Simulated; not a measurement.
LuBr: the effect of target pressure

LuBr:

```xyz
4
Lattice="3.6069 0.0000 0.0000 -1.8034 3.1236 0.0000 0.0000 0.0000 9.8717" Properties=species:S:1:pos:R:3 pbc="T T T"
Lu    1.8034    1.0412    8.2033
Lu    0.0000    2.0824    3.2675
Br    1.8034    1.0412    5.3703
Br    0.0000    2.0824    0.4345
```

The cell comes from a database or a generator and needn't be the stable form of this composition.

Alike in all runs:

| Property | Result |
| --- | --- |
| Program | unnamed code |
| Task | relaxation of cell and atoms |
| Functional | r2SCAN |
| Potentials or basis | built-in PAW |
| Cutoff | 500 eV (not typed: the program's choice for these potentials) |
| k mesh | 9 × 9 × 3 |
| Occupations | fermi-dirac, width 0.05 eV |
| Spin | no spin polarisation |

Each run relaxes the cell or the atoms first.

Question: One run gave: relaxed volume 21.18 Å³/atom. Which target pressure did it use?
A. 10 GPa
B. 20 GPa
C. 2 GPa
D. 30 GPa
E. 5 GPa

Answer: B.

| target pressure | relaxed volume (Å³/atom) |
| --- | --- |
| 0 GPa | 27.41 |
| 2 GPa | 26.32 |
| 5 GPa | 25.05 |
| 10 GPa | 23.41 |
| 20 GPa | 21.18 |
| 30 GPa | 19.64 |

Caveats: the plane-wave basis is chosen anew once the cell has moved, so the energies of steps on either side of that aren't comparable; the PAW data sets come from PBE, with cores solved anew for the run's functional, which leaves a small shift of forces and pressure; the volume moved by over 15 % (some runs).

Cost: 6 timed runs behind this (r2SCAN cell relaxation; inputs of 4 atoms) took 49 to 88 s of wall time each (median 66 s), on 2 threads of Arm Neoverse V2. Launch command: `dft run input.yaml --threads 2 --pin off --max-ram 5632MiB --backend cpu --events-out ev --progress --plain --runs-dir out`. The hosts were shared, so the times are rough. The program was a development build.
